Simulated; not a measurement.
# ZrRu: response to strain, part 2 of 2

ZrRu is deformed so: z strained by -1 % at fixed volume. What stress and forces result, by LAPW, PAW and all-electron datasets made for the crystal?

DFT PBE; a database cell (COD). «Crystal datasets» are all-electron PAW datasets made for this crystal.

## 5. All-electron PAW on datasets made for the crystal

Contents of input.yaml:

```yaml
crystal:
  lattice:
    - [3.2663728997, 0.0, 0.0]
    - [0.0, 3.2663728997, 0.0]
    - [0.0, 0.0, 3.2175]
  atoms:
    - { symbol: Zr, position: [0.5, 0.5, 0.5] }
    - { symbol: Ru, position: [0.0, 0.0, 0.0] }
kpoints:
  mp_grid: { grid: [13, 13, 13] }
scf:
  occupations: { method: fermi_dirac, width: 0.08 }
hamiltonian:
  xc: pbe
  pseudopotentials: { kind: all_electron, datasets: crystal }
output:
  forces: true
  stress: true
  eigenvalues: true
  efg: { contact_densities: true }
```

Launch:

```sh
$ dft run input.yaml --threads 1 --pin off --max-ram 2048MiB --backend cpu --events-out ev --progress --plain --runs-dir out
```

The log of the run:

```text
hamiltonian.pseudopotentials.datasets: crystal makes datasets for this crystal and solves the spheres of its atoms anew in each pass: cutoff 260.0 eV, the density's 1040.0 eV; for an error of 0.50 meV an atom under PBE, 1.0 meV for the cell; an energy difference from a run of another recipe may be off by several times the error for the cell, under r2SCAN by more, where some 0.1 meV an atom stays at smaller errors; Zr in spheres of 1.376 Å, 12 of its electrons in bands; Ru in spheres of 1.376 Å, 16 of its electrons in bands
band count auto-derived: 21 (N_el = 28.0; filled up to band 14; 18 by the electrons, moments and atoms)
Zr, Ru: output.efg is read without spin–orbit coupling, which moves field gradients at and beside such atoms by some per cent and up to a factor of two; PAW files take it under magnetization.noncollinear and magnetization.spin_orbit
Engine: dft
Pseudopotentials: kind: all_electron
Pseudopotential: Zr, paw, valence charge 12, recommended cutoff 260 eV (normal), Koelling and Harmon's equation, gaussian nucleus
Pseudopotential: Ru, paw, valence charge 16, recommended cutoff 260 eV (normal), Koelling and Harmon's equation, gaussian nucleus
Functional definition: PBE
  parameter kappa = 0.804
  parameter beta = 0.06672455060314922
  exchange = pbe_x(kappa = kappa, mu = beta*pi^2/3)
  correlation = pbe_c(beta = beta)
Crystal: 2 atoms, lattice volume = 34.328 Å³
Basis set: ecut = 260 eV, 333 PW (Γ), exchange–correlation on 36×36×36 points (8 copies of the dense FFT grid, shifted against one another)
Bands: 21, of which v1, the nominal top of the filled ones, is band 14 counted from 1 (13 counted from 0)
Symmetry: 16 space group operations
Space group: P4/mmm (ITA 123), of the structure as read, at distance tolerance 3.3e-5 Å
k-points: 196 of 2197
Non-local potential: Zr, projectors of the file, l = 0: 2, l = 1: 2, l = 2: 2
Non-local potential: Ru, projectors of the file, l = 0: 2, l = 1: 2, l = 2: 2
PAW form: soft (Blöchl's): semilocal exchange-correlation on the pseudo side does not see the compensation charge
PAW one-centre angular grid: Zr, 590 points (default); XC on its mesh's 1891 points in the sphere
PAW one-centre angular grid: Ru, 590 points (default); XC on its mesh's 1879 points in the sphere
Initial density: superposition of atomic densities (neutral atoms: chi_scale 0, normalization atom)
Initial wavefunctions: pseudopotential atomic-orbital guess
Functional: x = pbe(κ = 0.804, μ = 0.2195149727645171), c = pbe(β = 0.06672455060314922)
iter 1 solved again at ethr=2.49e-2 eV; its pass at ethr=1.00e-1 eV (dr2=6.97e0 eV) is discarded
SCF iter   1: F=—  HF=-221224.669103 eV  |F-HF|=—  |Δ(HF+E_count)|=         —  Δρ=1.30e-1  dr2=7.16e0  ethr=2.49e-2  ⟨swp⟩=2.1  Hψ=21261  notcnv=0
preconditioner: auto → none  [metal: Δε(μ)=0.027 eV  Ē_g=7.155 eV  σ=0.080 eV  W_gap=0.09  n_scr=6 (ndim 8)  ℏωp=22.0 eV  f_vac=0.000  D(μ)=0.55/eV (n_scr^D=0)  sad-step TF]
iter 2 solved again at ethr=1.94e-3 eV; its pass at ethr=2.49e-2 eV (dr2=5.42e-1 eV) is discarded
SCF iter   2: F=—  HF=-221223.709579 eV  |F-HF|=—  |Δ(HF+E_count)|=   9.60e-1  Δρ=3.40e-2  dr2=5.51e-1  ethr=1.94e-3  ⟨swp⟩=2.3  Hψ=16400  notcnv=0  defer=16
SCF iter   3: F=—  HF=-221223.586109 eV  |F-HF|=—  |Δ(HF+E_count)|=   1.23e-1  Δρ=2.82e-2  dr2=3.84e-1  ethr=1.94e-3  ⟨swp⟩=3.1  Hψ=10020  notcnv=0
SCF iter   4: F=—  HF=-221223.598956 eV  |F-HF|=—  |Δ(HF+E_count)|=   1.28e-2  Δρ=2.96e-2  dr2=4.66e-1  ethr=1.37e-3  ⟨swp⟩=3.0  Hψ=9151  notcnv=0
SCF iter   5: F=—  HF=-221223.597790 eV  |F-HF|=—  |Δ(HF+E_count)|=   1.17e-3  Δρ=1.62e-2  dr2=1.40e-1  ethr=1.37e-3  ⟨swp⟩=2.0  Hψ=8125  notcnv=0  defer=1
SCF iter   6: F=—  HF=-221223.594459 eV  |F-HF|=—  |Δ(HF+E_count)|=   3.33e-3  Δρ=4.39e-4  dr2=2.75e-5  ethr=5.00e-4  ⟨swp⟩=2.0  Hψ=10186  notcnv=0  defer=3
SCF iter   7: F=—  HF=-221223.595908 eV  |F-HF|=—  |Δ(HF+E_count)|=   1.45e-3  Δρ=3.72e-4  dr2=3.39e-5  ethr=9.84e-8  ⟨swp⟩=3.4  Hψ=11505  notcnv=0  defer=1
SCF iter   8: F=—  HF=-221223.595908 eV  |F-HF|=—  |Δ(HF+E_count)|=   1.90e-7  Δρ=6.37e-5  dr2=3.87e-7  ethr=9.84e-8  ⟨swp⟩=2.0  Hψ=6977  notcnv=0  defer=1
SCF iter   9: F=-221223.595909 eV  HF=-221223.595909 eV  |F-HF|=1.07e-8  |Δ(HF+E_count)|=   7.77e-7  Δρ=1.30e-5  dr2=2.42e-8  ethr=1.38e-9  ⟨swp⟩=3.0  Hψ=8212  notcnv=0
SCF 1 converged in 9 iterations: F = -221223.595918 eV  dr2 = 2.42e-8
  Residual-converged pass: ⟨swp⟩=3.4  Hψ=9184  notcnv=0  max |occ|·‖R‖ = 5.2e-6 eV (tolerance 5.3e-6 eV)  dr2=2.40e-8  dr2_onsite=1.45e-8  max |Δocc| = 2.2e-9
SCF converged after 9 iterations
Free energy (F): -221223.595918 eV
Harris-Foulkes:  -221223.595918 eV  (|F-HF|=1.07e-8)
Internal energy: -221223.582930 eV  (E = F + TS)
E sigma→0 (E₀):  -221223.589424 eV
Entropy (-TS):   -0.012988 eV (-6.494 meV/atom)
Past the cutoff: the bands carry plane waves up to 1.75 times it, of which those up to 1.5 times it add -0.000387 eV an atom, each by itself; the spheres take 0.000213 eV an atom off the energy for waves past 1.75 times it
By the cutoff:   a pressure is off by up to 0.006 GPa (1.2 times the spheres' own share and the shells' term, over an atom's volume, and 0.004 GPa: a bound that held against runs at twice the plane waves)
Past the cutoffs: a stress includes 0.0007 GPa for waves and charges beyond them, in addition to the slope of what the spheres take
In the spheres:  the bands' charges fall short by 2.8e-7 e at most (sound up to 1e-3)
Fermi energy:    21.067592 eV
--- Per-component energies (eV) ---
  The terms above E_closure are by the made datasets' own strengths, without shells solved beside the bands.
--- Forces (eV/Å), atoms counted from 1 ---
  atom   1  Zr     0.00000000     0.00000000     0.00000000
  atom   2  Ru     0.00000000     0.00000000     0.00000000
  max |Σ_I F_I| component: 1.26e-29 eV/Å
--- Stress (GPa, compression-positive) ---
        2.378052       0.000000       0.000000
        0.000000       2.378052       0.000000
        0.000000       0.000000       5.885808
  P = ⅓ Tr σ = 3.5473 GPa (35.473 kbar)
--- PAW observables at the nuclei: V_zz in 10²¹ V/m², potentials from the cell's mean, atoms counted from 1 ---
  atom   1  Zr V_zz =    +0.185381   η = 0.0000   by run symmetry: allowed
            electrostatic potential = -5933.601989 V   contact ρ = 490606.362487 e/Å³
  atom   2  Ru V_zz =    -1.562209   η = 0.0000   by run symmetry: allowed
            electrostatic potential = -6801.250758 V   contact ρ = 719528.664476 e/Å³
--- Band table (eV; the first three rows and the last of 196) ---
  k-point 0: bands = ["-51.4921", "-27.8031", "-21.4879", "-21.4879", "-21.4673", "-5.6478", "-5.6478", "-5.6235", "14.3192", "16.2143", "16.2504", "19.3509", "19.4766", "19.4766", "22.7538", "22.9472", "25.9141", "25.9141", "25.9231"]
  k-point 1: bands = ["-51.4918", "-27.8011", "-21.4872", "-21.4872", "-21.4713", "-5.6569", "-5.6466", "-5.6466", "14.4467", "16.2741", "16.3528", "19.3861", "19.4593", "19.4593", "22.8068", "22.8143", "25.4713", "25.4713", "25.8420"]
  k-point 2: bands = ["-51.4908", "-27.7956", "-21.4855", "-21.4855", "-21.4824", "-5.7486", "-5.6432", "-5.6432", "14.8157", "16.4508", "16.6403", "19.4162", "19.4162", "19.4872", "22.4139", "22.9760", "24.5944", "24.5944", "25.6162"]
  k-point 195: bands = ["-51.4775", "-27.6830", "-21.5459", "-21.5458", "-21.5403", "-6.0670", "-6.0219", "-6.0205", "18.1839", "18.3136", "18.3425", "19.1074", "19.1514", "19.2459", "21.1952", "21.2849", "26.1075", "26.2198", "27.8446"]
```

Wall time 30 s (1 thread of Arm Neoverse V1, shared host); peak memory 0.66 GiB.

In short: pressure 3.55 GPa; no gap; Vzz Zr1 0.19 (η = 0.00), Ru2 -1.56 (η = 0.00) (10²¹ V/m²).

## 6. Stress and forces compared

Stress (GPa, compression positive):

```tsv
method	xx	yy	zz	yz	xz	xy
LAPW	2.38	2.38	5.88	0.00	0.00	0.00
PAW	2.39	2.39	5.89	0.00	0.00	0.00
crystal datasets	2.38	2.38	5.89	0.00	0.00	0.00
```

| method | pressure (GPa) | Vzz Zr1 (10²¹ V/m²) | Vzz Ru2 (10²¹ V/m²) | SCF cycles, by the record's count | time |
| --- | --- | --- | --- | --- | --- |
| LAPW | 3.54 | – | – | 12 | 1.7 min |
| PAW | 3.56 | 0.18 | -1.51 | 6 | 8.5 s |
| crystal datasets | 3.55 | 0.19 | -1.56 | 9 | 30 s |

## 7. Results

What follows sums up all 2 parts.

| quantity | value |
| --- | --- |
| pressure | LAPW 3.54, PAW 3.56, crystal datasets 3.55 GPa |
| largest shear or deviatoric stress (LAPW) | 2.34 GPa |

In words: The largest part of the stress beyond the pressure is 2.34 GPa in size, in the zz component; the atoms are carried along and not relaxed. No run of the undeformed cell stands beside it, so pressure and stress hold what the given cell had before the change, as far as its symmetry allows. PAW: stress within 0.02 GPa of LAPW. Crystal datasets: stress within 0.01 GPa of LAPW.
